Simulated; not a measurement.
**B2O3: relaxing cell and atoms and phonons**

The task, for B2O3: 4 runs in a chain (relaxing cell and atoms and phonons).

Computed with an electronic-structure code (DFT PBE, scalar-relativistic, plane waves, PAW, unless a step's input says otherwise).

## (1) The starting structure

It takes space group Cmc2_1 (No. 36, orthorhombic). Conventional cell: a = 7.547 Å, b = 4.390 Å, c = 4.026 Å, α = 90.00°, β = 90.00°, γ = 90.00°. Around B (site symmetry 1) lie 4 O at 1.37 to 1.48 Å. O (site symmetry m) is surrounded by 2 B at 1.37 Å. O (site symmetry 1) is surrounded by 3 B at 1.48 Å.

Coordinates:

```cif
data_structure
_symmetry_space_group_name_H-M 'Cmc2_1'
_symmetry_Int_Tables_number 36
_cell_length_a 7.5471
_cell_length_b 4.3899
_cell_length_c 4.0260
_cell_angle_alpha 90.000
_cell_angle_beta 90.000
_cell_angle_gamma 90.000
_cell_volume 133.38
loop_
_atom_site_label
_atom_site_type_symbol
_atom_site_symmetry_multiplicity
_atom_site_Wyckoff_symbol
_atom_site_fract_x
_atom_site_fract_y
_atom_site_fract_z
_atom_site_occupancy
B1 B 8 b 0.33802 0.66850 0.43236 1
O1 O 4 a 0.50000 0.78366 0.51899 1
O2 O 8 b 0.19462 0.86074 0.57185 1
```

It is the end of an earlier run, which began from a cell of the Crystallography Open Database.

## (2) Cell and atoms relaxed at 40 GPa

It takes the final geometry of an earlier run.

The input, input.yaml:

```yaml
crystal:
  lattice:
    - [3.7735543789, -2.1949400361, 0.0]
    - [3.7735543789, 2.1949400361, 0.0]
    - [0.0, 0.0, 4.0259921812]
  atoms:
    - { symbol: B, position: [1.0065190652, 0.6695204272, 0.5676397007] }
    - { symbol: B, position: [-0.0065190652, 0.3304795728, 0.0676397007] }
    - { symbol: B, position: [0.6695204272, 1.0065190652, 0.0676397007] }
    - { symbol: B, position: [0.3304795728, -0.0065190652, 0.5676397007] }
    - { symbol: O, position: [0.2836553993, 0.7163446007, 0.4810140495] }
    - { symbol: O, position: [0.7163446007, 0.2836553993, -0.0189859505] }
    - { symbol: O, position: [0.0553540115, 0.3338800422, 0.4281532745] }
    - { symbol: O, position: [0.9446459885, 0.6661199578, 0.9281532745] }
    - { symbol: O, position: [0.3338800422, 0.0553540115, 0.9281532745] }
    - { symbol: O, position: [0.6661199578, 0.9446459885, 0.4281532745] }
scf:
  occupations: { method: fixed }
output:
  forces: true
  stress: true
  eigenvalues: true
hamiltonian:
  xc: pbe
basis:
  ecutwfc: 600
kpoints:
  mp_grid: { grid: [6, 6, 6] }
relax:
  f_tol: 0.002
  max_steps: 60
  cell: { stress_tol: 0.02, p_target: 40 }
```

Launch:

```bash
> dft run input.yaml --threads 4 --pin off --max-ram 10240MiB --backend cpu --events-out ev --progress --plain --runs-dir out
```

Log:

```text
Warning: RAYON_NUM_THREADS=4 ignored (pool sized by the plan → 4); use --threads N
Engine: dft, aarch64-unknown-linux-gnu
Pseudopotentials: kind: paw
Pseudopotential: B, paw, valence charge 3, recommended cutoff 420 eV (normal), B.paw
Pseudopotential: O, paw, valence charge 6, recommended cutoff 420 eV (normal), O.paw
Functional definition: PBE
  parameter kappa = 0.804
  parameter beta = 0.06672455060314922
  exchange = pbe_x(kappa = kappa, mu = beta*pi^2/3)
  correlation = pbe_c(beta = beta)
Crystal: 10 atoms, lattice volume = 66.692 Å³
Basis set: ecut = 600 eV, 2219 PW (Γ), exchange–correlation on 72×72×72 points (8 copies of the dense FFT grid, shifted against one another)
Bands: 34, of which v1, the nominal top of the filled ones, is band 24 counted from 1 (23 counted from 0)
Symmetry: 4 space group operations
Space group: Cmc21 (ITA 36), of the structure as read, at distance tolerance 4.1e-5 Å
k-points: 52 of 216 (time reversal used)
Non-local potential: B, projectors of the file, l = 0: 2, l = 1: 2, l = 2: 1
Non-local potential: O, projectors of the file, l = 0: 2, l = 1: 2, l = 2: 1
PAW form: soft (Blöchl's): semilocal exchange-correlation on the pseudo side does not see the compensation charge
PAW one-centre angular grid: B, 110 points (default); XC on 64 Gauss nodes
PAW one-centre angular grid: O, 110 points (default); XC on 64 Gauss nodes
Initial density: superposition of atomic densities (neutral atoms: chi_scale 0, normalization atom), corrected by the library's trained network
Initial wavefunctions: pseudopotential atomic-orbital guess
Functional: x = pbe(κ = 0.804, μ = 0.2195149727645171), c = pbe(β = 0.06672455060314922)
SCF iter   1: F=—  HF=-4036.134253 eV  |F-HF|=—  |Δ(HF+E_count)|=         —  Δρ=6.32e-3  dr2=1.58e-2  ethr=1.77e-3  ⟨swp⟩=5.1  Hψ=6955  notcnv=0  defer=390
preconditioner: auto → Resta (q_TF=auto, 2.583 Å⁻¹)  ε∞=3.4  [insulator: Δε(μ)=8.886 eV  Ē_g=20.322 eV  n_scr=20 (ndim 8)  ℏωp=31.5 eV  f_vac=0.000  ε∞_Penn≈3.4]
SCF iter   2: F=—  HF=-4036.133228 eV  |F-HF|=—  |Δ(HF+E_count)|=   1.02e-3  Δρ=2.30e-3  dr2=1.19e-3  ethr=3.28e-5  ⟨swp⟩=2.1  Hψ=3383  notcnv=0  defer=416
SCF iter   3: F=—  HF=-4036.133762 eV  |F-HF|=—  |Δ(HF+E_count)|=   5.35e-4  Δρ=9.95e-4  dr2=2.71e-4  ethr=2.48e-6  ⟨swp⟩=2.9  Hψ=2755  notcnv=0  defer=416
SCF iter   4: F=—  HF=-4036.133953 eV  |F-HF|=—  |Δ(HF+E_count)|=   1.90e-4  Δρ=1.70e-4  dr2=1.26e-5  ethr=5.65e-7  ⟨swp⟩=3.0  Hψ=2844  notcnv=0  defer=414
SCF iter   5: F=—  HF=-4036.133940 eV  |F-HF|=—  |Δ(HF+E_count)|=   1.26e-5  Δρ=6.43e-5  dr2=1.97e-6  ethr=2.63e-8  ⟨swp⟩=2.0  Hψ=2505  notcnv=0  defer=260
SCF iter   6: F=-4036.133941 eV  HF=-4036.133941 eV  |F-HF|=8.54e-8  |Δ(HF+E_count)|=   1.41e-6  Δρ=1.18e-5  dr2=8.90e-8  ethr=2.08e-10  ⟨swp⟩=11.5  Hψ=10289  notcnv=0
SCF 1 converged in 6 iterations: F = -4036.133941 eV  dr2 = 8.90e-8
relax step   1: F+E_penalty+E_count = -4036.13394144 eV  Δ(F+E_penalty+E_count) = +0.000e0 eV  max|allowed force component| = 2.642e-4 eV/Å  Δτ_max = 0.0000 Å  P = +25.995 GPa  Ω = 66.692 Å³  (6 SCF iters, dr2 threshold 1.00e-7 eV, accepted)
Crystal: 10 atoms, lattice volume = 64.049 Å³
Basis set: ecut = 600 eV, 2121 PW (Γ), exchange–correlation on 72×72×72 points (8 copies of the dense FFT grid, shifted against one another)
Initial density: handed on by an earlier stage of this run
Initial wavefunctions: those handed on with the density
iter 1 solved again at ethr=9.27e-5 eV; its pass at ethr=3.10e-3 eV (dr2=4.45e-2 eV) is discarded
SCF iter   1: F=—  HF=-4035.632656 eV  |F-HF|=—  |Δ(HF+E_count)|=         —  Δρ=1.12e-2  dr2=4.49e-2  ethr=9.27e-5  ⟨swp⟩=1.0  Hψ=8177  notcnv=0  defer=410
preconditioner: auto → Resta (q_TF=auto, 2.600 Å⁻¹)  ε∞=3.4  [insulator: Δε(μ)=8.789 eV  Ē_g=20.665 eV  n_scr=20 (ndim 8)  ℏωp=32.1 eV  f_vac=0.000  ε∞_Penn≈3.4]
SCF iter   2: F=—  HF=-4035.623254 eV  |F-HF|=—  |Δ(HF+E_count)|=   9.40e-3  Δρ=5.54e-3  dr2=9.10e-3  ethr=9.27e-5  ⟨swp⟩=2.6  Hψ=2543  notcnv=0  defer=416
SCF iter   3: F=—  HF=-4035.622260 eV  |F-HF|=—  |Δ(HF+E_count)|=   9.93e-4  Δρ=1.52e-3  dr2=9.90e-4  ethr=1.90e-5  ⟨swp⟩=3.0  Hψ=2909  notcnv=0  defer=416
SCF iter   4: F=—  HF=-4035.622305 eV  |F-HF|=—  |Δ(HF+E_count)|=   4.48e-5  Δρ=3.03e-4  dr2=3.15e-5  ethr=2.06e-6  ⟨swp⟩=2.2  Hψ=2710  notcnv=0  defer=416
SCF iter   5: F=—  HF=-4035.622340 eV  |F-HF|=—  |Δ(HF+E_count)|=   3.44e-5  Δρ=1.50e-4  dr2=8.17e-6  ethr=6.55e-8  ⟨swp⟩=2.0  Hψ=2767  notcnv=0  defer=416
SCF iter   6: F=-4035.622342 eV  HF=-4035.622341 eV  |F-HF|=3.34e-7  |Δ(HF+E_count)|=   1.74e-6  Δρ=2.65e-5  dr2=1.88e-7  ethr=2.08e-9  ⟨swp⟩=10.7  Hψ=11849  notcnv=0
SCF 2 converged in 6 iterations: F = -4035.622342 eV  dr2 = 1.88e-7
relax step   2: F+E_penalty+E_count = -4035.62234165 eV  Δ(F+E_penalty+E_count) = +5.116e-1 eV  max|allowed force component| = 1.219e-1 eV/Å  Δτ_max = 0.0413 Å  P = +37.175 GPa  Ω = 64.049 Å³  energy of the carried Pulay correction = +9.032e-4 eV  (6 SCF iters, dr2 threshold 1.00e-6 eV, accepted)
Crystal: 10 atoms, lattice volume = 63.106 Å³
Basis set: ecut = 600 eV, 2097 PW (Γ), exchange–correlation on 72×72×72 points (8 copies of the dense FFT grid, shifted against one another)
iter 1 solved again at ethr=1.54e-5 eV; its pass at ethr=3.10e-3 eV (dr2=7.40e-3 eV) is discarded
SCF iter   1: F=—  HF=-4035.403751 eV  |F-HF|=—  |Δ(HF+E_count)|=         —  Δρ=4.95e-3  dr2=7.47e-3  ethr=1.54e-5  ⟨swp⟩=2.0  Hψ=6848  notcnv=0  defer=416
preconditioner: auto → Resta (q_TF=auto, 2.607 Å⁻¹)  ε∞=3.4  [insulator: Δε(μ)=8.676 eV  Ē_g=20.747 eV  n_scr=20 (ndim 8)  ℏωp=32.4 eV  f_vac=0.000  ε∞_Penn≈3.4]
SCF iter   2: F=—  HF=-4035.402327 eV  |F-HF|=—  |Δ(HF+E_count)|=   1.42e-3  Δρ=2.57e-3  dr2=1.66e-3  ethr=1.54e-5  ⟨swp⟩=2.7  Hψ=2577  notcnv=0  defer=415
SCF iter   3: F=—  HF=-4035.402147 eV  |F-HF|=—  |Δ(HF+E_count)|=   1.80e-4  Δρ=6.22e-4  dr2=1.61e-4  ethr=3.47e-6  ⟨swp⟩=3.0  Hψ=2861  notcnv=0  defer=416
SCF iter   4: F=—  HF=-4035.402137 eV  |F-HF|=—  |Δ(HF+E_count)|=   9.88e-6  Δρ=1.39e-4  dr2=6.19e-6  ethr=3.36e-7  ⟨swp⟩=2.0  Hψ=2597  notcnv=0  defer=251
SCF iter   5: F=—  HF=-4035.402143 eV  |F-HF|=—  |Δ(HF+E_count)|=   5.82e-6  Δρ=5.75e-5  dr2=1.10e-6  ethr=2.08e-9  ⟨swp⟩=12.4  Hψ=11405  notcnv=0
SCF iter   6: F=-4035.402143 eV  HF=-4035.402143 eV  |F-HF|=6.61e-8  |Δ(HF+E_count)|=   3.21e-7  Δρ=1.25e-5  dr2=4.01e-8  ethr=2.08e-9  ⟨swp⟩=5.1  Hψ=6886  notcnv=0
SCF 3 converged in 6 iterations: F = -4035.402143 eV  dr2 = 4.01e-8
relax step   3: F+E_penalty+E_count = -4035.40214328 eV  Δ(F+E_penalty+E_count) = +2.202e-1 eV  max|allowed force component| = 1.207e-1 eV/Å  Δτ_max = 0.0181 Å  P = +40.942 GPa  Ω = 63.106 Å³  energy of the carried Pulay correction = +1.241e-3 eV  (6 SCF iters, dr2 threshold 1.00e-6 eV, accepted)
[... 10 lines left out ...]
relax step   4: F+E_penalty+E_count = -4035.36663979 eV  Δ(F+E_penalty+E_count) = +3.550e-2 eV  max|allowed force component| = 6.815e-1 eV/Å  Δτ_max = 0.0293 Å  P = +36.585 GPa  Ω = 63.124 Å³  energy of the carried Pulay correction = +1.236e-3 eV  (6 SCF iters, dr2 threshold 1.00e-6 eV, rejected (line search))
[... 13 lines left out ...]
relax step   5: F+E_penalty+E_count = -4035.39782007 eV  Δ(F+E_penalty+E_count) = +4.323e-3 eV  max|allowed force component| = 1.485e-2 eV/Å  Δτ_max = 0.0062 Å  P = +40.200 GPa  Ω = 63.080 Å³  energy of the carried Pulay correction = +1.251e-3 eV  (9 SCF iters, accepted)
[... 7 lines left out ...]
relax step   6: F+E_penalty+E_count = -4035.39795986 eV  Δ(F+E_penalty+E_count) = -1.398e-4 eV  max|allowed force component| = 5.984e-3 eV/Å  Δτ_max = 0.0030 Å  P = +39.966 GPa  Ω = 63.080 Å³  energy of the carried Pulay correction = +1.251e-3 eV  (4 SCF iters, dr2 threshold 1.50e-7 eV, accepted)
[... 7 lines left out ...]
relax step   7: F+E_penalty+E_count = -4035.39825418 eV  Δ(F+E_penalty+E_count) = -2.943e-4 eV  max|allowed force component| = 1.007e-3 eV/Å  Δτ_max = 0.0006 Å  P = +39.998 GPa  Ω = 63.081 Å³  energy of the carried Pulay correction = +1.251e-3 eV  (3 SCF iters, dr2 threshold 1.84e-8 eV, accepted)
[... 5 lines left out ...]
relax step   8: F+E_penalty+E_count = -4035.39810226 eV  Δ(F+E_penalty+E_count) = +1.519e-4 eV  max|allowed force component| = 7.051e-5 eV/Å  Δτ_max = 0.0000 Å  P = +40.000 GPa  Ω = 63.081 Å³  energy of the carried Pulay correction = +1.251e-3 eV  (3 SCF iters, dr2 threshold 3.22e-9 eV, accepted)
Basis set: ecut = 600 eV, 2097 PW (Γ), exchange–correlation on 72×72×64 points (8 copies of the dense FFT grid, shifted against one another)
Initial wavefunctions: pseudopotential atomic-orbital guess (no wavefunctions were taken with the density)
iter 1 solved again at ethr=5.80e-8 eV; its pass at ethr=3.10e-3 eV (dr2=2.78e-5 eV) is discarded
SCF iter   1: F=—  HF=-4035.396895 eV  |F-HF|=—  |Δ(HF+E_count)|=         —  Δρ=1.01e-4  dr2=5.02e-7  ethr=5.80e-8  ⟨swp⟩=3.2  Hψ=11671  notcnv=0  defer=416
preconditioner: auto → Resta (q_TF=auto, 2.607 Å⁻¹)  ε∞=3.4  [insulator: Δε(μ)=8.586 eV  Ē_g=20.699 eV  n_scr=20 (ndim 8)  ℏωp=32.4 eV  f_vac=0.000  ε∞_Penn≈3.4]
SCF iter   2: F=—  HF=-4035.396913 eV  |F-HF|=—  |Δ(HF+E_count)|=   1.82e-5  Δρ=5.30e-5  dr2=1.40e-7  ethr=1.05e-9  ⟨swp⟩=2.4  Hψ=2798  notcnv=0  defer=366
SCF iter   3: F=—  HF=-4035.396914 eV  |F-HF|=—  |Δ(HF+E_count)|=   6.33e-7  Δρ=3.51e-6  dr2=2.90e-9  ethr=2.92e-10  ⟨swp⟩=2.0  Hψ=2802  notcnv=0  defer=366
SCF iter   4: F=—  HF=-4035.396914 eV  |F-HF|=—  |Δ(HF+E_count)|=  4.51e-10  Δρ=6.11e-7  dr2=5.43e-11  ethr=6.04e-12  ⟨swp⟩=2.0  Hψ=2745  notcnv=0  defer=366
SCF iter   5: F=-4035.396914 eV  HF=-4035.396914 eV  |F-HF|=1.82e-12  |Δ(HF+E_count)|=  9.55e-11  Δρ=7.80e-8  dr2=2.25e-12  ethr=1.00e-12  ⟨swp⟩=14.4  Hψ=10956  notcnv=0
SCF 9 converged in 5 iterations: F = -4035.396914 eV  dr2 = 2.25e-12
relax step   9: F+E_penalty+E_count = -4035.39691413 eV  Δ(F+E_penalty+E_count) = +1.188e-3 eV  max|allowed force component| = 1.975e-4 eV/Å  Δτ_max = 0.0000 Å  P = +39.992 GPa  Ω = 63.081 Å³  stress off target by 9.10e-3 GPa  SCF on the basis re-selected at this cell (its energy is not comparable with the rows above)  (5 SCF iters)
basis re-selected at this cell: Δ(F+E_penalty+E_count) = +1.188e-3 eV, ΔP = -0.008 GPa vs the last step (what re-selecting the basis moved, of the pressure what is left beyond the Pulay correction that the steps carried, after the strain that the cell walked since its last selection, with what the two solves' SCF thresholds leave and, on support functions, any second-order correction that the steps lacked; it is no measure of the basis error at this ecutwfc). The dense FFT grid was sized anew with the basis: this SCF ran on 36×36×32 points, the steps before it on 36×36×36, so part of this shift can come from that change (see relax.cell in the input reference). This SCF's stress stands 9.10e-3 GPa from its target on what of the cell is left free (relax.cell.stress_tol is 2.00e-2 GPa) and its largest allowed force component is 1.98e-4 eV/Å (relax.f_tol is 2.00e-3 eV/Å): within both
SCF converged after 5 iterations
Free energy (F): -4035.396914 eV
Harris-Foulkes:  -4035.396914 eV  (|F-HF|=1.82e-12)
Internal energy: -4035.396914 eV  (E = F + TS)
E sigma→0 (E₀):  -4035.396914 eV
Fermi energy:    8.377047 eV
--- Per-component energies (eV) ---
  E_band       = -8.365114
  E_kinetic    = 1289.332995
  E_local      = -2044.288546  (includes V_loc(G=0)·N_el)
  E_nonlocal   = 338.196347
  E_hartree    = 684.628009
  E_xc         = -576.651088
  E_vxc        = -725.208878  (∫ρ·V_xc dr)
  E_paw        = -1272.001839  (= ΣΔE_a)
  E_vpaw       = -235.656858  (= ΣTr[D̂ρ^β])
  E_aug_tail   = 0.003832  (compensation charges beyond the density's cutoff)
  E_ewald      = -2454.616624
  E_smearing   = -0.000000  (= −TS)
  E_closure    = -0.000000  (closes the sum)
  Σ components = -4035.396914   (vs F -4035.396914, Δ=0.00e0)
--- Forces (eV/Å), atoms counted from 1 ---
  atom   1  B      0.00008900    -0.00008936     0.00001728
  atom   2  B     -0.00008900     0.00008936     0.00001728
  atom   3  B      0.00008900     0.00008936     0.00001728
  atom   4  B     -0.00008900    -0.00008936     0.00001728
  atom   5  O      0.00000000     0.00019755     0.00002201
  atom   6  O      0.00000000    -0.00019755     0.00002201
  atom   7  O     -0.00004060    -0.00001304    -0.00002857
  atom   8  O      0.00004060     0.00001304    -0.00002857
  atom   9  O     -0.00004060     0.00001304    -0.00002857
  atom  10  O      0.00004060    -0.00001304    -0.00002857
  max |Σ_I F_I| component: 1.11e-6 eV/Å
--- Stress (GPa, compression-positive) ---
       39.991415       0.000000       0.000000
        0.000000      39.990904       0.000000
        0.000000       0.000000      39.994626
  P = ⅓ Tr σ = 39.9923 GPa (399.923 kbar)
--- Band table (eV; the first three rows and the last of 52) ---
  k-point 0: bands = ["-14.8460", "-11.4009", "-11.1595", "-10.9157", "-9.8277", "-9.7289", "-2.4970", "-1.0441", "-0.9921", "-0.3977", "-0.1247", "1.1830", "2.3231", "2.8137", "3.1138", "3.7099", "5.7915", "6.3925", "6.5166", "6.6253", "7.0579", "7.2090", "8.1817", "8.2041", "16.9630", "17.8527", "18.5032", "20.0061", "20.3557", "21.3517", "22.5659", "22.6901", "23.1371", "23.3321"]
  k-point 1: bands = ["-14.6893", "-11.7866", "-11.1247", "-10.9116", "-9.7785", "-9.7191", "-1.9114", "-1.4750", "-1.4217", "-0.1484", "0.0180", "1.5860", "2.7592", "2.7871", "2.7940", "3.4582", "5.2386", "6.5554", "6.5648", "6.9664", "7.0210", "7.1516", "8.0410", "8.1654", "17.4472", "18.2729", "19.0005", "20.0863", "20.1043", "21.2153", "21.3969", "21.9327", "22.6506", "23.2416"]
  k-point 2: bands = ["-14.2307", "-12.6260", "-11.0411", "-10.9159", "-9.7169", "-9.6994", "-2.0515", "-2.0020", "-0.4755", "0.3168", "0.4132", "1.5335", "2.1097", "2.8242", "3.2443", "3.4816", "4.7016", "5.4899", "6.7094", "7.0218", "7.1410", "7.5502", "8.1829", "8.2432", "18.6806", "18.7351", "19.0594", "19.9520", "20.3203", "20.6480", "21.2636", "21.6621", "21.6689", "23.0424"]
  k-point 51: bands = ["-13.0030", "-13.0030", "-11.3268", "-11.3268", "-10.3454", "-10.3454", "-1.7341", "-1.7341", "0.7865", "0.7865", "2.1023", "2.1023", "2.4609", "2.4609", "3.0024", "3.0024", "4.8145", "4.8145", "6.4544", "6.4544", "6.7806", "6.7806", "7.8778", "7.8778", "18.0646", "18.0646", "18.7270", "18.7270", "21.1199", "21.1199", "21.8407", "21.8407", "22.1078", "22.1078"]
--- Relaxed structure (8 steps of the walk, 7 accepted, 1 SCFs on fresh bases) ---
  F+E_penalty+E_count = -4035.39691413 eV   max|allowed force component| = 1.975e-4 eV/Å   (the final SCF, on the basis selected at the relaxed cell)
  cell:  # Å, volume = 63.0805 Å³
    - [3.703848804936642, -2.143511232616194, 0.0]
    - [3.703848804936642, 2.143511232616194, 0.0]
    - [0.0, 0.0, 3.9727045882790297]
  atoms:
    - { symbol: B, position: [1.0109932183114396, 0.6672281666698445, 0.5677287081873968] }
    - { symbol: B, position: [-0.010993218311439817, 0.33277183333015525, 0.06772870818739672] }
    - { symbol: B, position: [0.6672281666698445, 1.0109932183114396, 0.06772870818739672] }
    - { symbol: B, position: [0.33277183333015525, -0.010993218311439817, 0.5677287081873968] }
    - { symbol: O, position: [0.29740430190260425, 0.7025956980973957, 0.4737281994198282] }
    - { symbol: O, position: [0.7025956980973957, 0.29740430190260425, -0.026271800580171877] }
    - { symbol: O, position: [0.04584896842329941, 0.3322566147543665, 0.4317071920526893] }
    - { symbol: O, position: [0.9541510315767007, 0.6677433852456335, 0.9317071920526893] }
    - { symbol: O, position: [0.3322566147543665, 0.04584896842329941, 0.9317071920526893] }
    - { symbol: O, position: [0.6677433852456335, 0.9541510315767007, 0.4317071920526893] }
```

Run time: 51 s. Hardware: 4 threads of Arm Neoverse V1, shared host; peak memory 0.48 GiB.

Relaxation path:

| step | E - E(step 1) (eV/cell) | largest force component (eV/Å) | pressure (GPa) | volume (Å³) |
| --- | --- | --- | --- | --- |
| 1 | 0.0000 | 0.0003 | 26.00 | 66.69 |
| 2 | 0.5116 | 0.1219 | 37.17 | 64.05 |
| 3 | 0.7318 | 0.1207 | 40.94 | 63.11 |
| 4 | 0.7673 | 0.6815 | 36.58 | 63.12 |
| 5 | 0.7361 | 0.0149 | 40.20 | 63.08 |
| 6 | 0.7360 | 0.0060 | 39.97 | 63.08 |
| 7 | 0.7357 | 0.0010 | 40.00 | 63.08 |
| 8 | 0.7358 | 0.0001 | 40.00 | 63.08 |
| 9 | 0.7370 | 0.0002 | 39.99 | 63.08 |

Step 1 is the start. Step 9 repeats the geometry before it on a plane-wave basis chosen anew for that cell, so its energy need not be comparable with the rows above. Step 4 was tried and not accepted.

Lengths and angles in the start's conventional setting:

«Before» is this run's own start.

|  | before | after | change |
| --- | --- | --- | --- |
| a (Å) | 7.547 | 7.408 | -1.8 % |
| b (Å) | 4.390 | 4.287 | -2.3 % |
| c (Å) | 4.026 | 3.973 | -1.3 % |
| volume (Å³/atom) | 6.67 | 6.31 | -5.4 % |
| shortest distance (Å) | 1.368 | 1.360 | -0.6 % |
| space group (0.01 Å) | Cmc2_1 | Cmc2_1 | same |

Forces and stress were held to the start's 4 operations: a distortion of lower symmetry was not tested.

(Part 1 of 4 ends here.)
